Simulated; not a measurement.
**LaAs: properties at the relaxed cell**

This session takes LaAs and sets out to see whether it has a gap, which orbitals make up the states near it and how charge is shared, compare with the cell as listed and fit an equation of state.

Program: an electronic-structure code. Level of theory: DFT PBE, scalar-relativistic, plane waves, PAW. These are calculated values, not measurements.

1 further run of the same task is left out (set aside as unsound or not needed).

### Step 1. The system as given

The structure is cubic, space group Fm-3m (No. 225). The conventional cell has a = 6.196 Å, b = 6.196 Å, c = 6.196 Å, α = 90.00°, β = 90.00°, γ = 90.00°. La (site symmetry m-3m) is surrounded by 6 As at 3.10 Å. As (site symmetry m-3m) has 6 La at 3.10 Å as nearest neighbours.

Coordinates:

```xyz
2
Lattice="0.0000 3.0978 3.0978 3.0978 0.0000 3.0978 3.0978 3.0978 0.0000" Properties=species:S:1:pos:R:3 pbc="T T T"
La    3.0978    3.0978    3.0978
As    0.0000    0.0000    0.0000
```

This cell was relaxed beforehand with the same method: volume 29.73 Å³/atom, gap on the mesh none (metal).

### Step 2. Electronic structure at the relaxed geometry

File input.yaml:

```yaml
crystal:
  lattice:
    - [0.0, 3.0977962665, 3.0977962665]
    - [3.0977962665, 0.0, 3.0977962665]
    - [3.0977962665, 3.0977962665, 0.0]
  atoms:
    - { symbol: La, position: [0.5, 0.5, 0.5] }
    - { symbol: As, position: [0.0, 0.0, 0.0] }
basis:
  ecutwfc: 420
kpoints:
  mp_grid: { grid: [12, 12, 12] }
  band_path:
    path:
      - [[0.0, 0.0, 0.0], [0.5, 0.0, 0.5], [0.625, 0.25, 0.625]]
      - [[0.375, 0.375, 0.75], [0.0, 0.0, 0.0], [0.5, 0.5, 0.5], [0.5, 0.25, 0.75], [0.5, 0.0, 0.5]]
    npoints: 14
hamiltonian:
  xc: pbe
scf:
  occupations: { method: gaussian, width: 0.1 }
  n_extra_bands: 6
output:
  forces: true
  stress: true
  eigenvalues: true
  populations: true
  dos: { projected: true, de: 0.02, nscf_kmesh: { grid: [18, 18, 18] } }
  bader: true
  write_density: true
  write_potential: true
  elf: true
  volumetric_format: npy
```

On the command line:

```sh
$ dft run input.yaml --threads 1 --pin off --max-ram 2560MiB --backend cpu --events-out ev --progress --plain --runs-dir out
```

What it wrote, shortened:

```text
Warning: RAYON_NUM_THREADS=1 ignored (pool sized by the plan → 1); use --threads N
La: projections on atomic orbitals take those of the free atom [Kr 4d10] 4f0 5s2 5p6 5d1 6s2, of charge +0.00 (hamiltonian.pseudopotentials.projection_atoms); the dataset's partial waves leave at most 1.9e-5 of an orbital's norm unspanned inside its sphere
scf.n_extra_bands = 6 over 13 filled bands (N_el = 26.0): the run solves 19 bands
[...]
Pseudopotentials: kind: paw
Pseudopotential: La, paw, valence charge 11, recommended cutoff 420 eV (normal), La.paw
Pseudopotential: As, paw, valence charge 15, recommended cutoff 420 eV (normal), As.paw
Functional definition: PBE
[...]
Crystal: 2 atoms, lattice volume = 59.455 Å³
Basis set: ecut = 420 eV, 1211 PW (Γ), exchange–correlation on 60×60×60 points (8 copies of the dense FFT grid, shifted against one another)
Bands: 19, of which v1, the nominal top of the filled ones, is band 13 counted from 1 (12 counted from 0)
Symmetry: 48 space group operations
Space group: Fm-3m (ITA 225), of the structure as read, at distance tolerance 3.9e-5 Å
k-points: 72 of 1728
[...]
SCF iter   1: F=—  HF=-11109.365110 eV  |F-HF|=—  |Δ(HF+E_count)|=         —  Δρ=9.34e-4  dr2=8.80e-4  ethr=1.77e-3  ⟨swp⟩=4.6  Hψ=5468  notcnv=0
[...]
SCF iter   6: F=-11109.364556 eV  HF=-11109.364556 eV  |F-HF|=1.06e-9  |Δ(HF+E_count)|=   7.54e-9  Δρ=4.96e-6  dr2=1.74e-8  ethr=3.85e-10  ⟨swp⟩=9.8  Hψ=8884  notcnv=0
[...]
NSCF: frozen V_eff on 86 k-points
NSCF: frozen V_eff on 195 k-points
SCF converged after 6 iterations
Free energy (F): -11109.364556 eV
[...]
E sigma→0 (E₀):  -11109.364198 eV
Entropy (-TS):   -0.000714 eV (-0.357 meV/atom)
Fermi energy:    9.714923 eV
[...]
--- Forces (eV/Å), atoms counted from 1 ---
  atom   1  La     0.00000000    -0.00000000     0.00000000
  atom   2  As     0.00000000     0.00000000    -0.00000000
[...]
--- Stress (GPa, compression-positive) ---
       -0.039964      -0.000000      -0.000000
       -0.000000      -0.039964       0.000000
        0.000000       0.000000      -0.039964
  P = ⅓ Tr σ = -0.0400 GPa (-0.400 kbar)
--- Band table (eV; the first three rows and the last of 72) ---
  k-point 0: bands = ["-24.2701", "-24.2701", "-24.2595", "-24.2595", "-24.2595", "-22.4228", "-5.9793", "-5.9793", "-5.9793", "-0.1250", "9.7931", "9.7931", "9.7931", "11.3595", "11.3595", "11.3595", "11.9811", "12.2045", "12.2045"]
[...]
--- Löwdin populations: 2 sites ---
  site symbol       q [e]
     0     La     10.5278
     1     As     15.4468
  spilling = 0.000978 (of n_electrons = 26.000000)
--- Bader charges: 2 sites ---
  site symbol  charge [e]  shift [e]
     0     La      1.5763     0.0000
     1     As     -1.5763     0.0000
  estimated error of the sums over rays = 4.7e-4 e
```

It took 16 s on 1 thread of Intel Xeon 6975P-C (Granite Rapids), shared host; peak memory 0.5 GiB.

Site by site:

| atom | Löwdin electrons | Bader charge (e) | Bader volume (Å³) |
| --- | --- | --- | --- |
| La1 | 10.53 | +1.58 | 23.8 |
| As2 | 15.45 | -1.58 | 35.7 |

bands.tsv at the labelled points (eV, zero at the Fermi level; the bands nearest the Fermi level):

```
point  band 10  band 11  band 12  band 13  band 14  band 15  band 16  band 17
    Γ    -9.84     0.08     0.08     0.08     1.65     1.65     1.65     2.27
    X    -9.48    -1.16    -0.22    -0.22    -0.10     2.49     2.52     2.58
    U    -9.17    -1.71    -1.21    -0.98     1.26     2.44     2.44     2.56
    K    -9.17    -1.71    -1.21    -0.98     1.26     2.44     2.44     2.56
    Γ    -9.84     0.08     0.08     0.08     1.65     1.65     1.65     2.27
    L    -8.60    -3.12    -1.68    -1.68     2.17     2.40     2.40     2.63
    W    -9.15    -1.72    -1.16    -1.16     1.99     1.99     2.55     2.55
    X    -9.48    -1.16    -0.22    -0.22    -0.10     2.49     2.52     2.58
```

States per cell in windows of 1 eV, from dos.tsv and pdos.tsv (zero at the Fermi level):

```
from  to  total  La 5d  La 4f  As 4p
  -8  -7   0.00   0.00   0.00   0.00
  -7  -6   0.00   0.00   0.00   0.00
  -6  -5   0.00   0.00   0.00   0.00
  -5  -4   0.00   0.00   0.00   0.00
  -4  -3   0.03   0.01   0.00   0.02
  -3  -2   1.30   0.32   0.02   0.73
  -2  -1   3.36   1.02   0.06   2.10
  -1   0   1.32   0.34   0.10   0.84
   0   1   0.35   0.24   0.05   0.05
```

The solved bands begin to run out at 2.5 eV, so nothing above is shown.

Below -8 eV lie 20 or so more states.

Axes a, b and c in the maps are those of this run's conventional cell (a, b, c = 6.196, 6.196, 6.196 Å).

Density in a lattice plane of the grid's cell (edges 6.20 and 6.20 Å, at 0.000 of the third edge), which holds La and As.

Values in e/Å³, 12 rows by 12 columns:
```
 6.34  1.63  0.35  0.16  0.46  1.47  1.63  1.47  0.46  0.16  0.35  1.63
 0.48  0.35  0.17  0.09  0.14  0.46  0.75  0.46  0.14  0.09  0.17  0.35
 0.22  0.16  0.09  0.06  0.09  0.16  0.22  0.16  0.09  0.06  0.09  0.16
 0.75  0.46  0.14  0.09  0.17  0.35  0.48  0.35  0.17  0.09  0.14  0.46
 1.63  1.47  0.46  0.16  0.35  1.63  6.34  1.63  0.35  0.16  0.46  1.47
 1.35  1.63  0.75  0.22  0.48  6.34 33.88  6.34  0.48  0.22  0.75  1.63
 1.63  1.47  0.46  0.16  0.35  1.63  6.34  1.63  0.35  0.16  0.46  1.47
 0.75  0.46  0.14  0.09  0.17  0.35  0.48  0.35  0.17  0.09  0.14  0.46
 0.22  0.16  0.09  0.06  0.09  0.16  0.22  0.16  0.09  0.06  0.09  0.16
 0.48  0.35  0.17  0.09  0.14  0.46  0.75  0.46  0.14  0.09  0.17  0.35
 6.34  1.63  0.35  0.16  0.46  1.47  1.63  1.47  0.46  0.16  0.35  1.63
33.88  6.34  0.48  0.22  0.75  1.63  1.35  1.63  0.75  0.22  0.48  6.34
```
Columns run along the first of these edges and rows up along the second, over one cell in 12 and 12 even steps from the bottom left corner. Atoms in the plane (fractional): La at (0.00, 0.50), La at (0.50, 0.00), As at (0.00, 0.00), As at (0.50, 0.50).

ELF in the same plane.

Ten even steps from '0' (0.02) to '9' (0.84):
```
235786237984248973268753
567886215999899951268876
788875101589998510157888
777653100124442100135677
222211111222222211111222
442100135677777653100124
998510157888788875101589
899951268876567886215999
248973268753235786237984
016983268742324786238961
248973268753235786237984
899951268876567886215999
998510157888788875101589
442100135677777653100124
222211111222222211111222
777653100124442100135677
788875101589998510157888
567886215999899951268876
235786237984248973268753
324786238961016983268742
```
Columns run along the first of these edges and rows up along the second, over one cell in 24 and 20 even steps from the bottom left corner. Atoms in the plane (fractional): La at (0.00, 0.50), La at (0.50, 0.00), As at (0.00, 0.00), As at (0.50, 0.50).

Both are smooth fields of the valence electrons: close to the nuclei they are not physical.

The highest ELF values outside the cores: 0.73 beside As, off the lines to its neighbours, 1.2 Å from As.

### Step 3. Back to the database's cell

File input.yaml:

```yaml
crystal:
  lattice:
    - [0.0, 3.0755, 3.0755]
    - [3.0755, 0.0, 3.0755]
    - [3.0755, 3.0755, 0.0]
  atoms:
    - { symbol: La, position: [0.5, 0.5, 0.5] }
    - { symbol: As, position: [0.0, 0.0, 0.0] }
basis:
  ecutwfc: 420
kpoints:
  mp_grid: { grid: [12, 12, 12] }
hamiltonian:
  xc: pbe
scf:
  occupations: { method: gaussian, width: 0.1 }
output:
  forces: true
  stress: true
  eigenvalues: true
  populations: true
```

On the command line:

```sh
$ dft run input.yaml --threads 1 --pin off --max-ram 2560MiB --backend cpu --events-out ev --progress --plain --runs-dir out
```

What it wrote, shortened:

```text
Warning: RAYON_NUM_THREADS=1 ignored (pool sized by the plan → 1); use --threads N
La: projections on atomic orbitals take those of the free atom [Kr 4d10] 4f0 5s2 5p6 5d1 6s2, of charge +0.00 (hamiltonian.pseudopotentials.projection_atoms); the dataset's partial waves leave at most 1.9e-5 of an orbital's norm unspanned inside its sphere
[...]
[... 4 set-up lines as earlier in the session ...]
[...]
Crystal: 2 atoms, lattice volume = 58.180 Å³
Basis set: ecut = 420 eV, 1139 PW (Γ), exchange–correlation on 60×60×60 points (8 copies of the dense FFT grid, shifted against one another)
Bands: 17, of which v1, the nominal top of the filled ones, is band 13 counted from 1 (12 counted from 0)
[... 1 set-up line as earlier in the session ...]
[...]
SCF converged after 6 iterations
Free energy (F): -11109.359135 eV
[...]
E sigma→0 (E₀):  -11109.358780 eV
Entropy (-TS):   -0.000710 eV (-0.355 meV/atom)
Fermi energy:    9.974975 eV
[...]
--- Forces (eV/Å), atoms counted from 1 ---
  atom   1  La     0.00000000    -0.00000000    -0.00000000
  atom   2  As    -0.00000000     0.00000000     0.00000000
[...]
--- Stress (GPa, compression-positive) ---
        1.430137       0.000000      -0.000000
       -0.000000       1.430137       0.000000
       -0.000000       0.000000       1.430137
  P = ⅓ Tr σ = 1.4301 GPa (14.301 kbar)
--- Band table (eV; the first three rows and the last of 72) ---
  k-point 0: bands = ["-24.0012", "-24.0012", "-23.9899", "-23.9899", "-23.9899", "-22.0736", "-5.6316", "-5.6316", "-5.6316", "0.0969", "10.0694", "10.0694", "10.0694", "11.6319", "11.6319", "11.6319", "12.3179"]
[...]
--- Löwdin populations: 2 sites ---
  site symbol       q [e]
     0     La     10.5555
     1     As     15.4199
  spilling = 0.000947 (of n_electrons = 26.000000)
```

Run time: 3.2 s. Hardware: 1 thread of Intel Xeon 6975P-C (Granite Rapids), shared host; peak memory 0.48 GiB.

By site:

| atom | Löwdin electrons |
| --- | --- |
| La1 | 10.56 |
| As2 | 15.42 |

### Step 4. Volume × 0.97

Changes to input.yaml since step 3:

```diff
@@ -2,5 +2,5 @@
   lattice:
-    - [0.0, 3.0755, 3.0755]
-    - [3.0755, 0.0, 3.0755]
-    - [3.0755, 3.0755, 0.0]
+    - [0.0, 3.0665032557, 3.0665032557]
+    - [3.0665032557, 0.0, 3.0665032557]
+    - [3.0665032557, 3.0665032557, 0.0]
   atoms:
@@ -20,2 +20,5 @@
   eigenvalues: true
-  populations: true
+  write_density: true
+  write_potential: true
+  elf: true
+  volumetric_format: npy
```

On the command line:

```sh
$ dft run input.yaml --threads 1 --pin off --max-ram 2560MiB --backend cpu --events-out ev --progress --plain --runs-dir out
```

What it wrote, shortened:

```text
Warning: RAYON_NUM_THREADS=1 ignored (pool sized by the plan → 1); use --threads N
[...]
[... 4 set-up lines as earlier in the session ...]
[...]
Crystal: 2 atoms, lattice volume = 57.671 Å³
Basis set: ecut = 420 eV, 1139 PW (Γ), exchange–correlation on 60×60×60 points (8 copies of the dense FFT grid, shifted against one another)
Bands: 17, of which v1, the nominal top of the filled ones, is band 13 counted from 1 (12 counted from 0)
[... 2 set-up lines as earlier in the session ...]
k-points: 72 of 1728
[...]
SCF iter   1: F=—  HF=-11109.354335 eV  |F-HF|=—  |Δ(HF+E_count)|=         —  Δρ=1.07e-3  dr2=1.09e-3  ethr=1.77e-3  ⟨swp⟩=4.0  Hψ=4978  notcnv=0
[...]
SCF iter   6: F=-11109.353591 eV  HF=-11109.353591 eV  |F-HF|=9.09e-11  |Δ(HF+E_count)|=   3.35e-8  Δρ=9.49e-7  dr2=1.78e-10  ethr=5.11e-11  ⟨swp⟩=6.0  Hψ=7550  notcnv=0
[...]
SCF converged after 6 iterations
Free energy (F): -11109.353591 eV
[...]
E sigma→0 (E₀):  -11109.353240 eV
Entropy (-TS):   -0.000703 eV (-0.352 meV/atom)
Fermi energy:    10.082929 eV
[...]
--- Forces (eV/Å), atoms counted from 1 ---
  atom   1  La     0.00000000    -0.00000000    -0.00000000
  atom   2  As    -0.00000000     0.00000000    -0.00000000
[...]
--- Stress (GPa, compression-positive) ---
        2.064238       0.000000      -0.000000
       -0.000000       2.064238      -0.000000
       -0.000000       0.000000       2.064238
  P = ⅓ Tr σ = 2.0642 GPa (20.642 kbar)
--- Band table (eV; the first three rows and the last of 72) ---
  k-point 0: bands = ["-23.8907", "-23.8907", "-23.8791", "-23.8791", "-23.8791", "-21.9306", "-5.4891", "-5.4891", "-5.4891", "0.1884", "10.1831", "10.1831", "10.1831", "11.7436", "11.7436", "11.7436", "12.4559"]
[...]
```

It took 4 s on 1 thread of Intel Xeon 6975P-C (Granite Rapids), shared host; peak memory 0.46 GiB.

Axes a, b and c in the maps are those of this run's conventional cell (a, b, c = 6.133, 6.133, 6.133 Å).

Density in a lattice plane of the grid's cell (edges 6.13 and 6.13 Å, at 0.000 of the third edge), which holds La and As.

Ten even steps from '0' (0.06 e/Å³) to '9' (33.88 e/Å³):
```
531000000000000000000013
000000000000000000000000
000000000000000000000000
000000000000000000000000
000000000000000000000000
000000000000000000000000
000000000000000000000000
000000000000000000000000
000000000013531000000000
000000000016961000000000
000000000013531000000000
000000000000000000000000
000000000000000000000000
000000000000000000000000
000000000000000000000000
000000000000000000000000
000000000000000000000000
000000000000000000000000
531000000000000000000013
961000000000000000000016
```
Columns run along the first of these edges and rows up along the second, over one cell in 24 and 20 even steps from the bottom left corner. Atoms in the plane (fractional): La at (0.00, 0.50), La at (0.50, 0.00), As at (0.00, 0.00), As at (0.50, 0.50).

ELF in the same plane.

Ten even steps from ' ' (0.02) to '@' (0.84):
```
::--++##%%**::--##@@%%==::==%%@@##--::**%%##++--
++**##%%%%**::::++@@@@@@%%@@@@@@++::::**%%%%##**
##%%%%%%##++..  ::++%%@@@@@@%%++::  ..++##%%%%%%
######**++--..    ..--==++==--..    ..--++**####
::::::::..........::::::::::::::..........::::::
++==--..    ..--++**##########**++--..    ..--==
@@@@%%++::  ..++##%%%%%%##%%%%%%##++..  ::++%%@@
%%@@@@@@++::::**%%%%##**++**##%%%%**::::++@@@@@@
::==%%@@##--::**%%##++--::--++##%%**::--##@@%%==
  ..**@@%%==::**%%##==::--::==##%%**::==%%@@**..
::==%%@@##--::**%%##++--::--++##%%**::--##@@%%==
%%@@@@@@++::::**%%%%##**++**##%%%%**::::++@@@@@@
@@@@%%++::  ..++##%%%%%%##%%%%%%##++..  ::++%%@@
++==--..    ..--++**##########**++--..    ..--==
::::::::..........::::::::::::::..........::::::
######**++--..    ..--==++==--..    ..--++**####
##%%%%%%##++..  ::++%%@@@@@@%%++::  ..++##%%%%%%
++**##%%%%**::::++@@@@@@%%@@@@@@++::::**%%%%##**
::--++##%%**::--##@@%%==::==%%@@##--::**%%##++--
--::==##%%**::==%%@@**..  ..**@@%%==::**%%##==::
```
Columns run along the first of these edges and rows up along the second, over one cell in 24 and 20 even steps from the bottom left corner. Atoms in the plane (fractional): La at (0.00, 0.50), La at (0.50, 0.00), As at (0.00, 0.00), As at (0.50, 0.50).

Both are smooth fields of the valence electrons: close to the nuclei they are not physical.

Outside the cores ELF peaks at 0.73 beside As, off the lines to its neighbours, 1.2 Å from As.

### Step 5. The cell scaled to 1.03 of its volume

File input.yaml:

```yaml
crystal:
  lattice:
    - [0.0, 3.1284695115, 3.1284695115]
    - [3.1284695115, 0.0, 3.1284695115]
    - [3.1284695115, 3.1284695115, 0.0]
  atoms:
    - { symbol: La, position: [0.5, 0.5, 0.5] }
    - { symbol: As, position: [0.0, 0.0, 0.0] }
basis:
  ecutwfc: 420
kpoints:
  mp_grid: { grid: [12, 12, 12] }
hamiltonian:
  xc: pbe
scf:
  occupations: { method: gaussian, width: 0.1 }
output:
  forces: true
  stress: true
  eigenvalues: true
```

On the command line:

```sh
$ dft run input.yaml --threads 1 --pin off --max-ram 2560MiB --backend cpu --events-out ev --progress --plain --runs-dir out
```

What it wrote, shortened:

```text
[...]
SCF converged after 6 iterations
Free energy (F): -11109.353814 eV
[...]
E sigma→0 (E₀):  -11109.353480 eV
Entropy (-TS):   -0.000667 eV (-0.334 meV/atom)
Fermi energy:    9.372246 eV
[...]
--- Forces (eV/Å), atoms counted from 1 ---
  atom   1  La     0.00000000    -0.00000000    -0.00000000
  atom   2  As     0.00000000    -0.00000000    -0.00000000
[...]
--- Stress (GPa, compression-positive) ---
       -1.843801       0.000000       0.000000
        0.000000      -1.843801      -0.000000
       -0.000000       0.000000      -1.843801
  P = ⅓ Tr σ = -1.8438 GPa (-18.438 kbar)
--- Band table (eV; the first three rows and the last of 72) ---
  k-point 0: bands = ["-24.6308", "-24.6308", "-24.6210", "-24.6210", "-24.6210", "-22.8914", "-6.4451", "-6.4451", "-6.4451", "-0.4197", "9.4247", "9.4247", "9.4247", "10.9947", "10.9947", "10.9947", "11.5290"]
[...]
```

It took 3 s on 1 thread of Intel Xeon 6975P-C (Granite Rapids), shared host; peak memory 0.47 GiB.

### Step 6. The cell scaled to 0.94 of its volume

Changes to input.yaml since step 5:

```diff
@@ -2,5 +2,5 @@
   lattice:
-    - [0.0, 3.1284695115, 3.1284695115]
-    - [3.1284695115, 0.0, 3.1284695115]
-    - [3.1284695115, 3.1284695115, 0.0]
+    - [0.0, 3.0345581903, 3.0345581903]
+    - [3.0345581903, 0.0, 3.0345581903]
+    - [3.0345581903, 3.0345581903, 0.0]
   atoms:
```

On the command line:

```sh
$ dft run input.yaml --threads 1 --pin off --max-ram 2560MiB --backend cpu --events-out ev --progress --plain --runs-dir out
```

What it wrote, shortened:

```text
Warning: RAYON_NUM_THREADS=1 ignored (pool sized by the plan → 1); use --threads N
[...]
[... 4 set-up lines as earlier in the session ...]
[...]
Crystal: 2 atoms, lattice volume = 55.888 Å³
Basis set: ecut = 420 eV, 1067 PW (Γ), exchange–correlation on 60×60×60 points (8 copies of the dense FFT grid, shifted against one another)
Bands: 17, of which v1, the nominal top of the filled ones, is band 13 counted from 1 (12 counted from 0)
[... 1 set-up line as earlier in the session ...]
Space group: Fm-3m (ITA 225), of the structure as read, at distance tolerance 3.8e-5 Å
k-points: 72 of 1728
[...]
SCF iter   1: F=—  HF=-11109.318116 eV  |F-HF|=—  |Δ(HF+E_count)|=         —  Δρ=1.16e-3  dr2=1.15e-3  ethr=1.77e-3  ⟨swp⟩=4.0  Hψ=4972  notcnv=0
[...]
SCF iter   6: F=-11109.317293 eV  HF=-11109.317293 eV  |F-HF|=7.99e-10  |Δ(HF+E_count)|=   4.83e-8  Δρ=1.73e-6  dr2=8.45e-10  ethr=6.21e-11  ⟨swp⟩=2.2  Hψ=4671  notcnv=0
[...]
SCF converged after 6 iterations
Free energy (F): -11109.317293 eV
[...]
E sigma→0 (E₀):  -11109.316938 eV
Entropy (-TS):   -0.000710 eV (-0.355 meV/atom)
Fermi energy:    10.480722 eV
[...]
--- Forces (eV/Å), atoms counted from 1 ---
  atom   1  La     0.00000000    -0.00000000    -0.00000000
  atom   2  As    -0.00000000     0.00000000    -0.00000000
[...]
--- Stress (GPa, compression-positive) ---
        4.520252       0.000000       0.000000
        0.000000       4.520252      -0.000000
       -0.000000      -0.000000       4.520252
  P = ⅓ Tr σ = 4.5203 GPa (45.203 kbar)
--- Band table (eV; the first three rows and the last of 72) ---
  k-point 0: bands = ["-23.4900", "-23.4900", "-23.4775", "-23.4775", "-23.4775", "-21.4128", "-4.9725", "-4.9725", "-4.9725", "0.5231", "10.5973", "10.5973", "10.5973", "12.1488", "12.1488", "12.1488", "12.9550"]
[...]
```

It took 3 s on 1 thread of Intel Xeon 6975P-C (Granite Rapids), shared host; peak memory 0.48 GiB.

### Step 7. The cell scaled to 1.06 of its volume

Changes to input.yaml since step 6:

```diff
@@ -2,5 +2,5 @@
   lattice:
-    - [0.0, 3.0345581903, 3.0345581903]
-    - [3.0345581903, 0.0, 3.0345581903]
-    - [3.0345581903, 3.0345581903, 0.0]
+    - [0.0, 3.1585527946, 3.1585527946]
+    - [3.1585527946, 0.0, 3.1585527946]
+    - [3.1585527946, 3.1585527946, 0.0]
   atoms:
```

On the command line:

```sh
$ dft run input.yaml --threads 1 --pin off --max-ram 2560MiB --backend cpu --events-out ev --progress --plain --runs-dir out
```

What it wrote, shortened:

```text
[...]
SCF converged after 6 iterations
Free energy (F): -11109.324454 eV
[...]
E sigma→0 (E₀):  -11109.324169 eV
Entropy (-TS):   -0.000572 eV (-0.286 meV/atom)
Fermi energy:    9.050500 eV
[...]
--- Forces (eV/Å), atoms counted from 1 ---
  atom   1  La     0.00000000     0.00000000     0.00000000
  atom   2  As     0.00000000    -0.00000000    -0.00000000
[...]
--- Stress (GPa, compression-positive) ---
       -3.390794       0.000000       0.000000
       -0.000000      -3.390794       0.000000
        0.000000       0.000000      -3.390794
  P = ⅓ Tr σ = -3.3908 GPa (-33.908 kbar)
--- Band table (eV; the first three rows and the last of 72) ---
  k-point 0: bands = ["-24.9744", "-24.9744", "-24.9653", "-24.9653", "-24.9653", "-23.3377", "-6.8883", "-6.8883", "-6.8883", "-0.6976", "9.0761", "9.0761", "9.0761", "10.6477", "10.6477", "10.6477", "11.0981"]
[...]
```

It took 3.5 s on 1 thread of Intel Xeon 6975P-C (Granite Rapids), shared host; peak memory 0.49 GiB.

(Part 1 of 2 ends here.)
